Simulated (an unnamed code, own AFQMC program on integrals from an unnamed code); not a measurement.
# MnCH₂ (sextet): AFQMC on the coupled-cluster ladder at distance Mn1–C2 = 1.811 Å, def2-SVP

How near does AFQMC come to the top of the ladder for MnCH₂ (sextet)?

The runs use the unnamed code, Gaussian basis, and an in-house AFQMC program on its integrals; all values are calculated; def2-SVP, frozen cores.

The runs, in order: PBE (unrestricted); CCSD(T) on UHF; r2SCAN (unrestricted); PBE0 (unrestricted); B3LYP (unrestricted); CCSDT(Q) on UHF; wB97M-V (unrestricted); B2PLYP (unrestricted); Phaseless AFQMC, CISD trial on UHF; CCSD(T) on ROHF; CCSDT(Q) on ROHF; Phaseless AFQMC, CISD trial on ROHF.

2 further runs of the same task are left out: 2 that didn't finish.

## Step 1: What is computed

The geometry derives from a PBE0/def2-TZVP stationary point (not a proven minimum). One bond is set to the value named and the two fragments are kept rigid.

4 atoms, charge 0, spin multiplicity 6.

Atoms are counted from 1 here; the program's logs count them from 0.

Bond lengths: Mn1–C2 1.811 Å, C2–H3 1.096 Å, C2–H4 1.096 Å. Angles: Mn1–C2–H3 125.6°, Mn1–C2–H4 125.6°, H3–C2–H4 108.7°.

## Step 2: PBE (unrestricted)

The input, in.yaml:

```yaml
crystal:
  periodic: [false, false, false]
  atoms:
    - {symbol: Mn, position_ang: [0.000000, 0.000000, 0.387003]}
    - {symbol: C, position_ang: [0.000000, 0.000000, -1.423997]}
    - {symbol: H, position_ang: [0.000000, 0.890458, -2.062603]}
    - {symbol: H, position_ang: [0.000000, -0.890458, -2.062603]}
basis:
  gaussian: {orbitals: def2-SVP}
magnetization: {spin_polarized: true, initial_magnetization: 5}
hamiltonian: {xc: {name: PBE}}
output: {orbitals: {seedname: orbitals}}
```

Run with:

```console
$ dft run in.yaml --threads 1 --pin off --events-out ev --progress --plain --max-ram 8192MiB --backend cpu
```

The program printed:

```text
Functional definition: PBE
  name "PBE"
  cite "Perdew, Burke & Ernzerhof, Phys. Rev. Lett. 77, 3865 (1996) doi:10.1103/PhysRevLett.77.3865"
  parent pbe
  parameter kappa = 0.804
  parameter beta = 0.06672455060314922
  exchange = pbe_x(kappa = kappa, mu = beta*pi^2/3)
  correlation = pbe_c(beta = beta)
701 factors; their error is unknown
mean field evaluation 1: about -32361.4498 eV, gradient 4.7e1 eV
mean field evaluation 2: about -32306.2144 eV, gradient 8.8e1 eV
mean field evaluation 4: about -32365.8384 eV, gradient 4.3e1 eV
mean field evaluation 8: about -32373.8081 eV, gradient 1.8e-1 eV
mean field evaluation 16: about -32373.7883 eV, gradient 1.3e-3 eV
mean field evaluation 32: about -32372.1275 eV, gradient 2.6e-1 eV
mean field evaluation 64: about -32373.6350 eV, gradient 1.0e0 eV
mean field evaluation 96: about -32366.3709 eV, gradient 2.6e1 eV
mean field evaluation 128: about -32372.4100 eV, gradient 5.5e0 eV
mean field -32373.78834447 eV, -1189.7147779174 hartree, gradient 7.5e-6 eV, S^2 8.793298; 14 other end points of the search recorded, 0 dependent functions left out
reference -32373.78839422 eV, -1189.7147797456 hartree; 19, 14 occupied and 36, 41 virtual orbitals, 701 factors
Total energy: -32373.78839422 eV, -1189.7147797456 hartree
```

Run time: 10 s. Hardware: 1 thread of AMD EPYC 7R13 (Zen 3), shared host; peak memory 0.73 GiB.

From the report: ⟨S²⟩ of the determinant 8.793 (pure sextet: 8.75).

## Step 3: CCSD(T) on UHF

Edit in.yaml of step 2 so:

```diff
@@ -10,3 +10,2 @@
 magnetization: {spin_polarized: true, initial_magnetization: 5}
-hamiltonian: {xc: {name: PBE}}
-output: {orbitals: {seedname: orbitals}}
+correlation: {method: ccsd_t, electrons: outside_noble_gas, hamiltonian_folder: ham}
```

Run with:

```console
$ dft run in.yaml --threads 1 --pin off --events-out ev --progress --plain --max-ram 24576MiB --backend cuda --devices 0, --max-vram 18GiB
```

The program printed, shortened:

```text
Functional definition: HF
  name "HF"
  cite "Fock, Z. Phys. 61, 126 (1930) doi:10.1007/BF01340294"
  parent pbe
[...]
607 factors; integrals over basis functions are off by at most 5.5e-4 eV
[...]
mean field -32343.48557640 eV, -1188.6011717308 hartree, gradient 3.1e-6 eV, S^2 9.683706; 19 other end points of the search recorded, 0 dependent functions left out
determinant -32343.48557640 eV, -1188.6011717308 hartree, with singles and doubles -32349.54424440 eV, -1188.8238236731 hartree
determinant -32342.65300129 eV, -1188.5705751598 hartree, with singles and doubles -32348.92584135 eV, -1188.8010977801 hartree
determinant -32341.75443650 eV, -1188.5375535130 hartree, with singles and doubles -32348.73913009 eV, -1188.7942362677 hartree
determinant -32340.51019435 eV, -1188.4918284574 hartree, with singles and doubles -32347.99913372 eV, -1188.7670419029 hartree
determinant -32340.49997437 eV, -1188.4914528799 hartree, with singles and doubles -32348.10591824 eV, -1188.7709661617 hartree
determinant -32340.37924539 eV, -1188.4870161717 hartree, with singles and doubles -32346.42410492 eV, -1188.7091606622 hartree
10 core orbitals not correlated: weight in the atoms' cores, before any rotation towards them, 0.999 or more for the frozen orbitals, at most 0.000 for the correlated occupied ones
reference -32343.48557640 eV, -1188.6011717308 hartree; 9, 4 occupied and 36, 41 virtual orbitals, 607 factors
second order -5.28028958 eV of doubles, -0.00000000 eV of singles
cycle   1  -6.06047250 eV  change   -1.8e-3 eV  update   4.5e-3
[...]
cycle  13  -6.08060763 eV  change   -1.4e-5 eV  update   1.5e-5
perturbative correction -0.16602816 eV, -0.0061014224 hartree
Total energy: -32349.73221219 eV, -1188.8307313619 hartree
```

It took 37 s on 1 × NVIDIA H100 80GB HBM3 with 1 thread of AMD EPYC 7R13 (Zen 3), shared host; peak host memory 0.79 GiB.

From the report: ⟨S²⟩ of the determinant 9.684 (pure sextet: 8.75); correlation -6.2466 eV; T1 0.027; largest double amplitude 0.07. The determinant is far from a pure spin state, so its energy mixes those of several spin states (harmless only where they are near-degenerate, as at dissociation).

This run also writes the integrals to the folder ham.

## Step 4: r2SCAN (unrestricted)

Edit in.yaml of step 3 so:

```diff
@@ -10,2 +10,2 @@
 magnetization: {spin_polarized: true, initial_magnetization: 5}
-correlation: {method: ccsd_t, electrons: outside_noble_gas, hamiltonian_folder: ham}
+hamiltonian: {xc: {name: r2SCAN}}
```

Run with:

```console
$ dft run in.yaml --threads 1 --pin off --events-out ev --progress --plain --max-ram 8192MiB --backend cpu
```

The program printed, shortened:

```text
Functional definition: r2SCAN
  name "r2SCAN"
  cite "Furness, Kaplan, Ning, Perdew & Sun, J. Phys. Chem. Lett. 11, 8208 (2020) doi:10.1021/acs.jpclett.0c02405"
  cite "Furness, Kaplan, Ning, Perdew & Sun, J. Phys. Chem. Lett. 11, 9248 (2020) doi:10.1021/acs.jpclett.0c03077"
  parent r2scan
[...]
701 factors; their error is unknown
[...]
mean field -32380.76128592 eV, -1189.9710287893 hartree, gradient 1.9e-6 eV, S^2 9.406851; 11 other end points of the search recorded, 0 dependent functions left out
reference -32380.76131359 eV, -1189.9710298062 hartree; 19, 14 occupied and 36, 41 virtual orbitals, 701 factors
Total energy: -32380.76131359 eV, -1189.9710298062 hartree
```

It took 30 s on 1 thread of AMD EPYC 7R13 (Zen 3), shared host; peak memory 0.73 GiB.

From the report: ⟨S²⟩ of the determinant 9.407 (pure sextet: 8.75). The determinant is far from a pure spin state, so its energy mixes those of several spin states (harmless only where they are near-degenerate, as at dissociation).

## Step 5: PBE0 (unrestricted)

Edit in.yaml of step 4 so:

```diff
@@ -10,2 +10,3 @@
 magnetization: {spin_polarized: true, initial_magnetization: 5}
-hamiltonian: {xc: {name: r2SCAN}}
+hamiltonian: {xc: {name: PBE0}}
+output: {orbitals: {seedname: orbitals}}
```

Launched as before.

The program printed, shortened:

```text
Functional definition: PBE0
  name "PBE0"
  cite "Adamo & Barone, J. Chem. Phys. 110, 6158 (1999) doi:10.1063/1.478522"
  cite "Perdew, Burke & Ernzerhof, Phys. Rev. Lett. 77, 3865 (1996) doi:10.1103/PhysRevLett.77.3865"
  parent pbe
[...]
607 factors; integrals over basis functions are off by at most 5.5e-4 eV
[...]
mean field -32374.62592216 eV, -1189.7455583298 hartree, gradient 4.7e-6 eV, S^2 9.472423; 12 other end points of the search recorded, 0 dependent functions left out
reference -32374.62596378 eV, -1189.7455598594 hartree; 19, 14 occupied and 36, 41 virtual orbitals, 607 factors
Total energy: -32374.62596378 eV, -1189.7455598594 hartree
```

It took 12 s on 1 thread of AMD EPYC 7R13 (Zen 3), shared host; peak memory 0.73 GiB.

From the report: ⟨S²⟩ of the determinant 9.472 (pure sextet: 8.75). The determinant is far from a pure spin state, so its energy mixes those of several spin states (harmless only where they are near-degenerate, as at dissociation).

## Step 6: B3LYP (unrestricted)

Edit in.yaml of step 5 so:

```diff
@@ -10,3 +10,2 @@
 magnetization: {spin_polarized: true, initial_magnetization: 5}
-hamiltonian: {xc: {name: PBE0}}
-output: {orbitals: {seedname: orbitals}}
+hamiltonian: {xc: {name: B3LYP}}
```

Same command.

The program printed, shortened:

```text
Functional definition: B3LYP
  name "B3LYP"
  cite "Stephens, Devlin, Chabalowski & Frisch, J. Phys. Chem. 98, 11623 (1994) doi:10.1021/j100096a001"
  cite "Becke, Phys. Rev. A 38, 3098 (1988) doi:10.1103/PhysRevA.38.3098"
  cite "Lee, Yang & Parr, Phys. Rev. B 37, 785 (1988) doi:10.1103/PhysRevB.37.785"
  cite "Vosko, Wilk & Nusair, Can. J. Phys. 58, 1200 (1980) doi:10.1139/p80-159"
[...]
607 factors; integrals over basis functions are off by at most 5.5e-4 eV
[...]
mean field -32382.38459620 eV, -1190.0306843415 hartree, gradient 3.9e-6 eV, S^2 9.403346; 6 other end points of the search recorded, 0 dependent functions left out
reference -32382.38481589 eV, -1190.0306924154 hartree; 19, 14 occupied and 36, 41 virtual orbitals, 607 factors
Total energy: -32382.38481589 eV, -1190.0306924154 hartree
```

It took 8.5 s on 1 thread of AMD EPYC 7R13 (Zen 3), shared host; peak memory 0.73 GiB.

From the report: ⟨S²⟩ of the determinant 9.403 (pure sextet: 8.75). The determinant is far from a pure spin state, so its energy mixes those of several spin states (harmless only where they are near-degenerate, as at dissociation).

## Step 7: CCSDT(Q) on UHF

Edit in.yaml of step 6 so:

```diff
@@ -10,2 +10,2 @@
 magnetization: {spin_polarized: true, initial_magnetization: 5}
-hamiltonian: {xc: {name: B3LYP}}
+correlation: {method: ccsdt_q, electrons: outside_noble_gas}
```

Run with:

```console
$ dft run in.yaml --threads 1 --pin off --events-out ev --progress --plain --max-ram 24576MiB --backend cuda --devices 0, --max-vram 18GiB
```

The program printed, shortened:

```text
Functional definition: HF
  name "HF"
  cite "Fock, Z. Phys. 61, 126 (1930) doi:10.1007/BF01340294"
  parent pbe
[...]
1089 factors; integrals over basis functions are off by at most 2.1e-7 eV
[...]
mean field -32343.48561529 eV, -1188.6011731599 hartree, gradient 5.1e-7 eV, S^2 9.683706; 19 other end points of the search recorded, 0 dependent functions left out
determinant -32343.48561529 eV, -1188.6011731599 hartree, with singles and doubles -32349.54430178 eV, -1188.8238257816 hartree
determinant -32342.65306485 eV, -1188.5705774955 hartree, with singles and doubles -32348.92592093 eV, -1188.8011007048 hartree
determinant -32341.75449089 eV, -1188.5375555115 hartree, with singles and doubles -32348.73921428 eV, -1188.7942393617 hartree
determinant -32340.51027225 eV, -1188.4918313200 hartree, with singles and doubles -32347.99923588 eV, -1188.7670456572 hartree
determinant -32340.50005464 eV, -1188.4914558298 hartree, with singles and doubles -32348.10591906 eV, -1188.7709661918 hartree
determinant -32340.37929433 eV, -1188.4870179701 hartree, with singles and doubles -32346.42417166 eV, -1188.7091631147 hartree
10 core orbitals not correlated: weight in the atoms' cores, before any rotation towards them, 0.999 or more for the frozen orbitals, at most 0.000 for the correlated occupied ones
reference -32343.48561529 eV, -1188.6011731599 hartree; 9, 4 occupied and 36, 41 virtual orbitals, 1089 factors
second order -5.28031322 eV of doubles, -0.00000000 eV of singles
cycle   1  -5.77339991 eV  change   -4.9e-1 eV  update   6.7e-2
[...]
cycle  15  -6.31907411 eV  change   -6.6e-7 eV  update   2.9e-7
perturbative correction -0.01831018 eV, -0.0006728868 hartree
Total energy: -32349.82299958 eV, -1188.8340677369 hartree
```

Run time: 34 s. Hardware: 1 × NVIDIA H100 80GB HBM3 with 1 thread of AMD EPYC 7R13 (Zen 3), shared host; peak host memory 0.88 GiB.

From the report: ⟨S²⟩ of the determinant 9.684 (pure sextet: 8.75); correlation -6.3374 eV; T1 0.038; largest double amplitude 0.16. The determinant is far from a pure spin state, so its energy mixes those of several spin states (harmless only where they are near-degenerate, as at dissociation).

## Step 8: wB97M-V (unrestricted)

Edit in.yaml of step 7 so:

```diff
@@ -10,2 +10,3 @@
 magnetization: {spin_polarized: true, initial_magnetization: 5}
-correlation: {method: ccsdt_q, electrons: outside_noble_gas}
+hamiltonian: {xc: {name: wB97M-V}}
+output: {orbitals: {seedname: orbitals}}
```

Run with:

```console
$ dft run in.yaml --threads 1 --pin off --events-out ev --progress --plain --max-ram 8192MiB --backend cpu
```

The program printed, shortened:

```text
Functional definition: wB97M-V
  name "wB97M-V"
  cite "Mardirossian & Head-Gordon, J. Chem. Phys. 144, 214110 (2016) doi:10.1063/1.4952647"
  cite "Becke, J. Chem. Phys. 107, 8554 (1997) doi:10.1063/1.475007"
  cite "Vydrov & Van Voorhis, J. Chem. Phys. 133, 244103 (2010) doi:10.1063/1.3521275"
  # Of w^i u^j: cxij and so on, Table III.
[...]
  gx(w, u) = 1 - cx + cx01*u + cx10*w
  gss(w, u) = css00 + css04*u^4 + css10*w + css20*w^2 + css43*w^4*u^3
  gos(w, u) = cos00 + cos10*w + (cos20 + cos21*u)*w^2 + (cos60 + cos61*u)*w^6
[...]
      + integral(e_c_pw_mod_opposite_spin*gos(b97_w_opposite, b97_u_opposite)) + vv10(b, c)
607 factors; integrals over basis functions are off by at most 5.5e-4 eV
118 factors; integrals over basis functions are off by at most 9.2e-5 eV
[...]
mean field -32378.92687253 eV, -1189.9036153407 hartree, gradient 7.3e-7 eV, S^2 9.470295; 6 other end points of the search recorded, 0 dependent functions left out
reference -32378.92692237 eV, -1189.9036171723 hartree; 19, 14 occupied and 36, 41 virtual orbitals, 607 factors
Total energy: -32378.92692237 eV, -1189.9036171723 hartree
```

Run time: 35 s. Hardware: 1 thread of AMD EPYC 7R13 (Zen 3), shared host; peak memory 0.73 GiB.

From the report: ⟨S²⟩ of the determinant 9.470 (pure sextet: 8.75). The determinant is far from a pure spin state, so its energy mixes those of several spin states (harmless only where they are near-degenerate, as at dissociation).

## Step 9: B2PLYP (unrestricted)

Edit in.yaml of step 8 so:

```diff
@@ -10,3 +10,3 @@
 magnetization: {spin_polarized: true, initial_magnetization: 5}
-hamiltonian: {xc: {name: wB97M-V}}
-output: {orbitals: {seedname: orbitals}}
+hamiltonian: {xc: {name: B2PLYP}}
+correlation: {electrons: outside_noble_gas}
```

The command is unchanged.

The program printed, shortened:

```text
Functional definition: B2PLYP
  name "B2PLYP"
  cite "Grimme, J. Chem. Phys. 124, 034108 (2006) doi:10.1063/1.2148954"
  cite "Becke, Phys. Rev. A 38, 3098 (1988) doi:10.1103/PhysRevA.38.3098"
  cite "Lee, Yang & Parr, Phys. Rev. B 37, 785 (1988) doi:10.1103/PhysRevB.37.785"
[...]
607 factors; integrals over basis functions are off by at most 5.5e-4 eV
[...]
mean field -32370.62133091 eV, -1189.5983923159 hartree, gradient 1.2e-6 eV, S^2 9.590697; 13 other end points of the search recorded, 0 dependent functions left out
10 core orbitals not correlated: weight in the atoms' cores, before any rotation towards them, 0.999 or more for the frozen orbitals, at most 0.000 for the correlated occupied ones
reference -32370.62146778 eV, -1189.5983973456 hartree; 9, 4 occupied and 36, 41 virtual orbitals, 607 factors
second order -6.79430593 eV of doubles, -0.00000000 eV of singles
Total energy: -32372.45593038 eV, -1189.6658126027 hartree
```

It took 13 s on 1 thread of AMD EPYC 7R13 (Zen 3), shared host; peak memory 1.5 GiB.

From the report: ⟨S²⟩ of the determinant 9.591 (pure sextet: 8.75). The determinant is far from a pure spin state, so its energy mixes those of several spin states (harmless only where they are near-degenerate, as at dissociation).

## Step 10: Phaseless AFQMC, CISD trial on UHF

It reads the integrals that the CCSD(T) run on this determinant wrote.

Run with:

```console
$ afqmc ham --method phaseless --trial cisd --walkers 4000 --populations 20 --least-time 60 --time-step 0.005 --steps-per-block 50 --equilibration-blocks 40 --max-blocks 4000 --target-error 0.00021 --factor-cut 1e-05 --start spin_pure --seed 2310 --release-times 0.24,0.6,1.2,1.8,2.6 --release-step 0.04 --release-every 3 --taylor-order 6
```

The program printed:

```text
orbitals 45  electrons 9 4  factors 395 of 607
reference energy -1188.60117173 Eh
CCSD correlation -0.22345810 Eh in 20 cycles, weight of the determinant in the CISD state 0.8880
energy of the start -1188.798526 Eh
 block  time / (1/Eh)  mean weight  energy / Eh
     1     0.250  1.0003  -1188.813424
     2     0.500  1.0000  -1188.821989
     3     0.750  1.0001  -1188.827113
     4     1.000  1.0001  -1188.829294
     5     1.250  1.0001  -1188.832124
     6     1.500  0.9999  -1188.832849
     7     1.750  0.9999  -1188.834463
     8     2.000  1.0001  -1188.833820
     9     2.250  0.9999  -1188.833951
    10     2.500  0.9997  -1188.834171
    11     2.750  0.9996  -1188.834247
    13     3.250  1.0001  -1188.834998
    15     3.750  0.9996  -1188.835717
    17     4.250  0.9994  -1188.836013
    19     4.750  1.0000  -1188.834642
    21     5.250  0.9998  -1188.835240
    23     5.750  0.9999  -1188.834614
    25     6.250  0.9999  -1188.834519
    27     6.750  1.0001  -1188.834711
    29     7.250  1.0000  -1188.836538
    31     7.750  0.9999  -1188.835699
    33     8.250  1.0001  -1188.834042
    35     8.750  1.0001  -1188.834431
    37     9.250  1.0000  -1188.834853
    39     9.750  1.0001  -1188.834671
    41    10.250  1.0000  -1188.834309
    43    10.750  0.9998  -1188.834932
    45    11.250  1.0004  -1188.834911
    47    11.750  1.0002  -1188.834229
    49    12.250  1.0001  -1188.834580
    51    12.750  1.0002  -1188.834224
    53    13.250  0.9998  -1188.834706
    55    13.750  0.9995  -1188.833933
    57    14.250  0.9998  -1188.834786
    59    14.750  1.0004  -1188.835041
    61    15.250  0.9997  -1188.834770
    63    15.750  1.0002  -1188.833778
    65    16.250  1.0000  -1188.834409
    67    16.750  0.9999  -1188.834146
    69    17.250  1.0000  -1188.834829
    71    17.750  0.9998  -1188.834249
    73    18.250  1.0003  -1188.833142
    75    18.750  1.0002  -1188.834020
    77    19.250  0.9998  -1188.834723
    79    19.750  1.0004  -1188.833769
    81    20.250  1.0000  -1188.832073
    83    20.750  1.0001  -1188.833836
    85    21.250  1.0002  -1188.833928
    87    21.750  0.9998  -1188.833503
    89    22.250  0.9999  -1188.833800
error from the spread of 20 populations
released: time / (1/Eh)  energy / Eh  error  mean overlap
  0.24  -1188.834348  0.000131  0.9996
  0.60  -1188.834046  0.000424  0.9967
  1.20  -1188.834457  0.000135  0.9957
  1.80  -1188.834537  0.000134  0.9935
  2.60  -1188.834692  0.000185  0.9895
energy -1188.834175 +/- 0.000112 Eh
```

Hardware: 1 × NVIDIA H100 80GB HBM3 with 2 threads of AMD EPYC 7R13 (Zen 3), shared host.

Energy -32349.8259 ± 0.0031 eV. Caveats: constraint bias not in the error.

## Step 11: CCSD(T) on ROHF

Edit in.yaml of step 9 so:

```diff
@@ -9,4 +9,3 @@
   gaussian: {orbitals: def2-SVP}
-magnetization: {spin_polarized: true, initial_magnetization: 5}
-hamiltonian: {xc: {name: B2PLYP}}
-correlation: {electrons: outside_noble_gas}
+magnetization: {spin_polarized: false, initial_magnetization: 5}
+correlation: {method: ccsd_t, electrons: outside_noble_gas, hamiltonian_folder: ham}
```

Run with:

```console
$ dft run in.yaml --threads 1 --pin off --events-out ev --progress --plain --max-ram 24576MiB --backend cuda --devices 0, --max-vram 18GiB
```

The program printed, shortened:

```text
Functional definition: HF
  name "HF"
  cite "Fock, Z. Phys. 61, 126 (1930) doi:10.1007/BF01340294"
  parent pbe
[...]
607 factors; integrals over basis functions are off by at most 5.5e-4 eV
[...]
mean field -32340.96824089 eV, -1188.5086613571 hartree, gradient 4.2e-6 eV, S^2 8.750000; 30 other end points of the search recorded, 0 dependent functions left out
[...]
determinant -32340.96824089 eV, -1188.5086613571 hartree, with singles and doubles -32348.75870044 eV, -1188.7949554650 hartree
determinant -32340.95733171 eV, -1188.5082604521 hartree, with singles and doubles -32348.77580120 eV, -1188.7955839063 hartree
determinant -32340.49327882 eV, -1188.4912068229 hartree, with singles and doubles -32348.81736085 eV, -1188.7971111952 hartree
determinant -32340.08189664 eV, -1188.4760888068 hartree, with singles and doubles -32348.69037784 eV, -1188.7924446557 hartree
[...]
determinant -32339.22113282 eV, -1188.4444563196 hartree, with singles and doubles -32348.93009428 eV, -1188.8012540724 hartree
determinant -32339.22113282 eV, -1188.4444563196 hartree, with singles and doubles -32349.40776982 eV, -1188.8188083247 hartree
unrestricted determinant -32343.48557640 eV, -1188.6011717308 hartree, S^2 9.6837
10 core orbitals not correlated: weight in the atoms' cores, before any rotation towards them, 0.999 or more for the frozen orbitals, at most 0.000 for the correlated occupied ones
reference -32339.65829229 eV, -1188.4605216338 hartree; 9, 4 occupied and 36, 41 virtual orbitals, 607 factors
second order -7.91848587 eV of doubles, -0.13576514 eV of singles
cycle   1  -9.75209009 eV  change   -2.0e-6 eV  update   3.6e-6
cycle   2  -9.75209113 eV  change   -1.0e-6 eV  update   2.6e-6
perturbative correction -0.28624405 eV, -0.0105192749 hartree
WARN: these amplitudes may be one of several solutions (largest doubles amplitude 0.18, level shift 1.97 eV)
Total energy: -32349.69662746 eV, -1188.8294236474 hartree
```

Run time: 60 s. Hardware: 1 × NVIDIA H100 80GB HBM3 with 1 thread of AMD EPYC 7R13 (Zen 3), shared host; peak host memory 1.5 GiB.

From the report: correlation -10.0383 eV; T1 0.137; largest double amplitude 0.18. The report flags that the cluster equations may have other roots.

This run also writes the integrals to the folder ham.

[end of part 1 of 2]
